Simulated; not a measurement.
# InP: single points about a listed cell

A set of self-consistent runs on InP under random distortions, distortions along a subgroup's directions, distortions that keep the symmetry, to map its energy surface near the listed cell.

Method: DFT PBEsol, scalar-relativistic, plane waves, PAW.

### 1 The starting structure

It takes space group Fm-3m (No. 225, cubic). The conventional cell has a = 5.710 Å, b = 5.710 Å, c = 5.710 Å, α = 90.00°, β = 90.00°, γ = 90.00°. In (site symmetry m-3m) has 6 P at 2.85 to 2.86 Å as nearest neighbours. P (site symmetry m-3m) is surrounded by 6 In at 2.85 to 2.86 Å.

Structure file:

```xyz
2
Lattice="0.0000 2.8550 2.8550 2.8550 0.0000 2.8550 2.8550 2.8550 0.0000" Properties=species:S:1:pos:R:3 pbc="T T T"
In    0.0000    0.0000    0.0000
P     2.8550    2.8550    2.8550
```

The structure comes from the Crystallography Open Database.

### 2 All atoms moved at random

What differs from the listed cell: strain xx, yy, zz, yz, xz, xy = +1.7, +5.1, +7.3, -0.5, +1.5, -0.5 %; atoms moved by 0.15 Å root mean square, at most 0.15 Å.

Contents of input.yaml:

```yaml
crystal:
  lattice:
    - [0.0292352, 2.9886711, 3.0496539]
    - [2.94667405, -0.02675135, 3.10564045]
    - [2.89020215, 2.98818575, 0.02972055]
  atoms:
    - { symbol: In, position: [-0.0288774081, -0.002558669, -0.0109824869] }
    - { symbol: P, position: [0.5288774081, 0.502558669, 0.5109824869] }
basis:
  ecutwfc: 420
kpoints:
  mp_grid: { grid: [10, 10, 10] }
hamiltonian:
  xc: pbesol
scf:
  occupations: { method: gaussian, width: 0.1 }
output:
  forces: true
  stress: true
  eigenvalues: true
```

Command:

```
$ dft run input.yaml --threads 1 --pin off --max-ram 1331MiB --backend cpu --events-out ev --progress --plain --runs-dir out
```

The log of the run, shortened:

```text
Warning: RAYON_NUM_THREADS=1 ignored (pool sized by the plan → 1); use --threads N
[...]
Pseudopotentials: kind: paw
Pseudopotential: In, paw, valence charge 13, recommended cutoff 420 eV (normal), In.paw
Pseudopotential: P, paw, valence charge 5, recommended cutoff 420 eV (normal), P.paw
Functional definition: PBEsol
[...]
Crystal: 2 atoms, lattice volume = 53.382 Å³
Basis set: ecut = 420 eV, 1025 PW (Γ), exchange–correlation on 60×60×60 points (8 copies of the dense FFT grid, shifted against one another)
Bands: 13, of which v1, the nominal top of the filled ones, is band 9 counted from 1 (8 counted from 0)
Symmetry: 1 space group operations
Space group: P1 (ITA 1), of the structure as read, at distance tolerance 3.8e-5 Å
k-points: 504 of 1000 (time reversal used)
[...]
SCF iter   1: F=—  HF=-6264.941615 eV  |F-HF|=—  |Δ(HF+E_count)|=         —  Δρ=5.62e-3  dr2=3.40e-2  ethr=1.77e-3  ⟨swp⟩=6.3  Hψ=40031  notcnv=0
[...]
SCF iter   7: F=-6264.929255 eV  HF=-6264.929255 eV  |F-HF|=2.96e-10  |Δ(HF+E_count)|=   1.09e-7  Δρ=3.79e-6  dr2=8.47e-9  ethr=5.56e-10  ⟨swp⟩=6.8  Hψ=33838  notcnv=0
[...]
SCF converged after 7 iterations
Free energy (F): -6264.929255 eV
[...]
E sigma→0 (E₀):  -6264.926131 eV
Entropy (-TS):   -0.006248 eV (-3.124 meV/atom)
Fermi energy:    6.093283 eV
[...]
--- Forces (eV/Å), atoms counted from 1 ---
  atom   1  In     0.00432678    -0.08508578    -0.20326836
  atom   2  P     -0.00432813     0.08507957     0.20326369
[...]
--- Stress (GPa, compression-positive) ---
      -11.025197       0.231104      -0.488689
        0.231104      -9.934684       0.447367
       -0.488689       0.447367     -11.031831
  P = ⅓ Tr σ = -10.6639 GPa (-106.639 kbar)
--- Band table (eV; the first three rows and the last of 504) ---
  k-point 0: bands = ["-7.8437", "-7.8352", "-7.8291", "-7.8123", "-7.8106", "-4.4679", "5.0903", "5.7723", "6.0313", "6.2615", "12.0293", "12.4557", "12.7247"]
[...]
```

Wall time 38 s (1 thread of an Arm CPU, shared host); peak memory 0.66 GiB.

Sizes of the forces (eV/Å): In1 0.22, P2 0.22.

### 3 Strain and moves within the space group

Against the listed cell: strain xx, yy, zz, yz, xz, xy = -3.5, -3.5, -3.5, +0.0, +0.0, +0.0 %.

Contents of input.yaml:

```yaml
crystal:
  lattice:
    - [0.0, 2.7545611, 2.7545611]
    - [2.7545611, 0.0, 2.7545611]
    - [2.7545611, 2.7545611, 0.0]
  atoms:
    - { symbol: In, position: [0.0, 0.0, 0.0] }
    - { symbol: P, position: [0.5, 0.5, 0.5] }
basis:
  ecutwfc: 420
kpoints:
  mp_grid: { grid: [12, 12, 12] }
hamiltonian:
  xc: pbesol
scf:
  occupations: { method: gaussian, width: 0.1 }
output:
  forces: true
  stress: true
  eigenvalues: true
  populations: true
```

Command:

```
$ dft run input.yaml --threads 1 --pin off --max-ram 1331MiB --backend cpu --events-out ev --progress --plain --runs-dir out
```

The log of the run, shortened:

```text
Warning: RAYON_NUM_THREADS=1 ignored (pool sized by the plan → 1); use --threads N
[...]
[... 4 set-up lines as earlier in the session ...]
[...]
Crystal: 2 atoms, lattice volume = 41.801 Å³
Basis set: ecut = 420 eV, 869 PW (Γ), exchange–correlation on 54×54×54 points (8 copies of the dense FFT grid, shifted against one another)
Bands: 13, of which v1, the nominal top of the filled ones, is band 9 counted from 1 (8 counted from 0)
Symmetry: 48 space group operations
Space group: Fm-3m (ITA 225), of the structure as read, at distance tolerance 3.5e-5 Å
k-points: 72 of 1728
[...]
SCF iter   1: F=—  HF=-6265.508445 eV  |F-HF|=—  |Δ(HF+E_count)|=         —  Δρ=6.17e-3  dr2=2.60e-2  ethr=1.77e-3  ⟨swp⟩=5.8  Hψ=5860  notcnv=0
[...]
SCF iter   7: F=-6265.498726 eV  HF=-6265.498726 eV  |F-HF|=3.37e-9  |Δ(HF+E_count)|=   8.93e-8  Δρ=3.32e-6  dr2=6.49e-9  ethr=5.56e-10  ⟨swp⟩=6.7  Hψ=4668  notcnv=0
[...]
SCF converged after 7 iterations
Free energy (F): -6265.498726 eV
[...]
E sigma→0 (E₀):  -6265.496447 eV
Entropy (-TS):   -0.004557 eV (-2.279 meV/atom)
Fermi energy:    9.316839 eV
[...]
--- Forces (eV/Å), atoms counted from 1 ---
  atom   1  In    -0.00000000     0.00000000     0.00000000
  atom   2  P      0.00000000    -0.00000000    -0.00000000
[...]
--- Stress (GPa, compression-positive) ---
       -2.295310       0.000000       0.000000
        0.000000      -2.295310      -0.000000
        0.000000      -0.000000      -2.295310
  P = ⅓ Tr σ = -2.2953 GPa (-22.953 kbar)
--- Band table (eV; the first three rows and the last of 72) ---
  k-point 0: bands = ["-4.8848", "-4.8848", "-4.8617", "-4.8617", "-4.8617", "-2.8387", "9.0244", "9.0244", "9.0244", "9.8973", "16.3381", "16.3381", "16.3381"]
[...]
--- Löwdin populations: 2 sites ---
  site symbol       q [e]
     0     In     12.7400
     1      P      5.2128
  spilling = 0.002621 (of n_electrons = 18.000000)
```

It took 3.8 s on 1 thread of an Arm CPU, shared host; peak memory 0.31 GiB.

Site by site:

```tsv
atom	Löwdin electrons
In1	12.74
P2	5.21
```

### 4 Strain and moves within the space group

Against the listed cell: strain xx, yy, zz, yz, xz, xy = -3.4, -3.4, -3.4, +0.0, +0.0, +0.0 %.

Edit input.yaml of step 3 so:

```diff
@@ -2,5 +2,5 @@
   lattice:
-    - [0.0, 2.7545611, 2.7545611]
-    - [2.7545611, 0.0, 2.7545611]
-    - [2.7545611, 2.7545611, 0.0]
+    - [0.0, 2.7568451, 2.7568451]
+    - [2.7568451, 0.0, 2.7568451]
+    - [2.7568451, 2.7568451, 0.0]
   atoms:
@@ -20,2 +20 @@
   eigenvalues: true
-  populations: true
```

Command:

```
$ dft run input.yaml --threads 1 --pin off --max-ram 1331MiB --backend cpu --events-out ev --progress --plain --runs-dir out
```

The log of the run, shortened:

```text
Warning: RAYON_NUM_THREADS=1 ignored (pool sized by the plan → 1); use --threads N
[...]
[... 4 set-up lines as earlier in the session ...]
[...]
Crystal: 2 atoms, lattice volume = 41.905 Å³
Basis set: ecut = 420 eV, 869 PW (Γ), exchange–correlation on 54×54×54 points (8 copies of the dense FFT grid, shifted against one another)
Bands: 13, of which v1, the nominal top of the filled ones, is band 9 counted from 1 (8 counted from 0)
[... 2 set-up lines as earlier in the session ...]
k-points: 72 of 1728
[...]
SCF iter   1: F=—  HF=-6265.506938 eV  |F-HF|=—  |Δ(HF+E_count)|=         —  Δρ=6.19e-3  dr2=2.63e-2  ethr=1.77e-3  ⟨swp⟩=5.9  Hψ=5885  notcnv=0
[...]
SCF iter   7: F=-6265.497172 eV  HF=-6265.497172 eV  |F-HF|=2.64e-9  |Δ(HF+E_count)|=   7.49e-8  Δρ=3.16e-6  dr2=5.61e-9  ethr=5.56e-10  ⟨swp⟩=6.8  Hψ=4718  notcnv=0
[...]
SCF converged after 7 iterations
Free energy (F): -6265.497172 eV
[...]
E sigma→0 (E₀):  -6265.494871 eV
Entropy (-TS):   -0.004603 eV (-2.302 meV/atom)
Fermi energy:    9.279947 eV
[...]
--- Forces (eV/Å), atoms counted from 1 ---
  atom   1  In    -0.00000000     0.00000000     0.00000000
  atom   2  P      0.00000000    -0.00000000     0.00000000
[...]
--- Stress (GPa, compression-positive) ---
       -2.476558       0.000000      -0.000000
        0.000000      -2.476558       0.000000
        0.000000       0.000000      -2.476558
  P = ⅓ Tr σ = -2.4766 GPa (-24.766 kbar)
--- Band table (eV; the first three rows and the last of 72) ---
  k-point 0: bands = ["-4.9176", "-4.9176", "-4.8947", "-4.8947", "-4.8947", "-2.8560", "8.9900", "8.9900", "8.9900", "9.8408", "16.3013", "16.3013", "16.3013"]
[...]
```

Run time: 3.1 s. Hardware: 1 thread of an Arm CPU, shared host; peak memory 0.32 GiB.

### 5 Strain and moves within a subgroup

Against the listed cell: strain xx, yy, zz, yz, xz, xy = -4.6, -1.6, -4.6, +0.8, +0.2, +0.8 %; atoms moved by 0.25 Å root mean square, at most 0.25 Å.

Contents of input.yaml:

```yaml
crystal:
  lattice:
    - [0.03029155, 2.83281665, 2.74716665]
    - [2.7300081, 0.0474501, 2.7300081]
    - [2.74716665, 2.83281665, 0.03029155]
  atoms:
    - { symbol: In, position: [0.0199172669, -0.075057802, 0.0199172669] }
    - { symbol: P, position: [0.4800827331, 0.575057802, 0.4800827331] }
basis:
  ecutwfc: 420
kpoints:
  mp_grid: { grid: [12, 12, 12] }
hamiltonian:
  xc: pbesol
scf:
  occupations: { method: gaussian, width: 0.1 }
output:
  forces: true
  stress: true
  eigenvalues: true
```

Command:

```
$ dft run input.yaml --threads 1 --pin off --max-ram 1331MiB --backend cpu --events-out ev --progress --plain --runs-dir out
```

The log of the run, shortened:

```text
Warning: RAYON_NUM_THREADS=1 ignored (pool sized by the plan → 1); use --threads N
[...]
[... 4 set-up lines as earlier in the session ...]
[...]
Crystal: 2 atoms, lattice volume = 41.664 Å³
Basis set: ecut = 420 eV, 829 PW (Γ), exchange–correlation on 54×54×54 points (8 copies of the dense FFT grid, shifted against one another)
Bands: 13, of which v1, the nominal top of the filled ones, is band 9 counted from 1 (8 counted from 0)
Symmetry: 2 space group operations
Space group: Cm (ITA 8), of the structure as read, at distance tolerance 3.5e-5 Å
k-points: 476 of 1728 (time reversal used)
[...]
SCF iter   1: F=—  HF=-6265.234235 eV  |F-HF|=—  |Δ(HF+E_count)|=         —  Δρ=6.02e-3  dr2=2.27e-2  ethr=1.77e-3  ⟨swp⟩=6.1  Hψ=40707  notcnv=0
[...]
SCF iter   7: F=-6265.225074 eV  HF=-6265.225074 eV  |F-HF|=9.29e-9  |Δ(HF+E_count)|=   1.40e-7  Δρ=5.52e-6  dr2=1.45e-8  ethr=5.56e-10  ⟨swp⟩=6.9  Hψ=32215  notcnv=0
[...]
SCF converged after 7 iterations
Free energy (F): -6265.225074 eV
[...]
E sigma→0 (E₀):  -6265.223132 eV
Entropy (-TS):   -0.003885 eV (-1.942 meV/atom)
Fermi energy:    9.295725 eV
[...]
--- Forces (eV/Å), atoms counted from 1 ---
  atom   1  In     0.88950076     0.05280169     0.88950076
  atom   2  P     -0.88950231    -0.05279706    -0.88950231
[...]
--- Stress (GPa, compression-positive) ---
        7.818280       0.579279      -2.539668
        0.579279      -1.725495       0.579279
       -2.539668       0.579279       7.818280
  P = ⅓ Tr σ = 4.6370 GPa (46.370 kbar)
--- Band table (eV; the first three rows and the last of 476) ---
  k-point 0: bands = ["-4.9832", "-4.9780", "-4.9153", "-4.8971", "-4.8724", "-2.9229", "8.9022", "9.0154", "9.6154", "10.0429", "15.2025", "15.4566", "16.1657"]
[...]
```

Wall time 33 s (1 thread of an Arm CPU, shared host); peak memory 0.56 GiB.

### 6 Results

| step | case | energy (meV/atom) | pressure (GPa) | largest force (eV/Å) | gap on the mesh (eV) |
| --- | --- | --- | --- | --- | --- |
| 2 | all atoms moved at random | +0.0 | -10.7 | 0.22 | 0.00 |
| 3 | strain and moves within the space group | -285.2* | -2.3 | 0.00 | 0.00 |
| 4 | strain and moves within the space group | -284.4* | -2.5 | 0.00 | 0.00 |
| 5 | strain and moves within a subgroup | -148.5* | 4.6 | 1.26 | 0.00 |

Energies are counted from step 2, with the smearing taken to zero; a star marks another k mesh, which blurs the difference by a few meV. A gap of 0.00 means a metal on the mesh.

The distorted cells of the listed formula and level are metallic on the mesh.
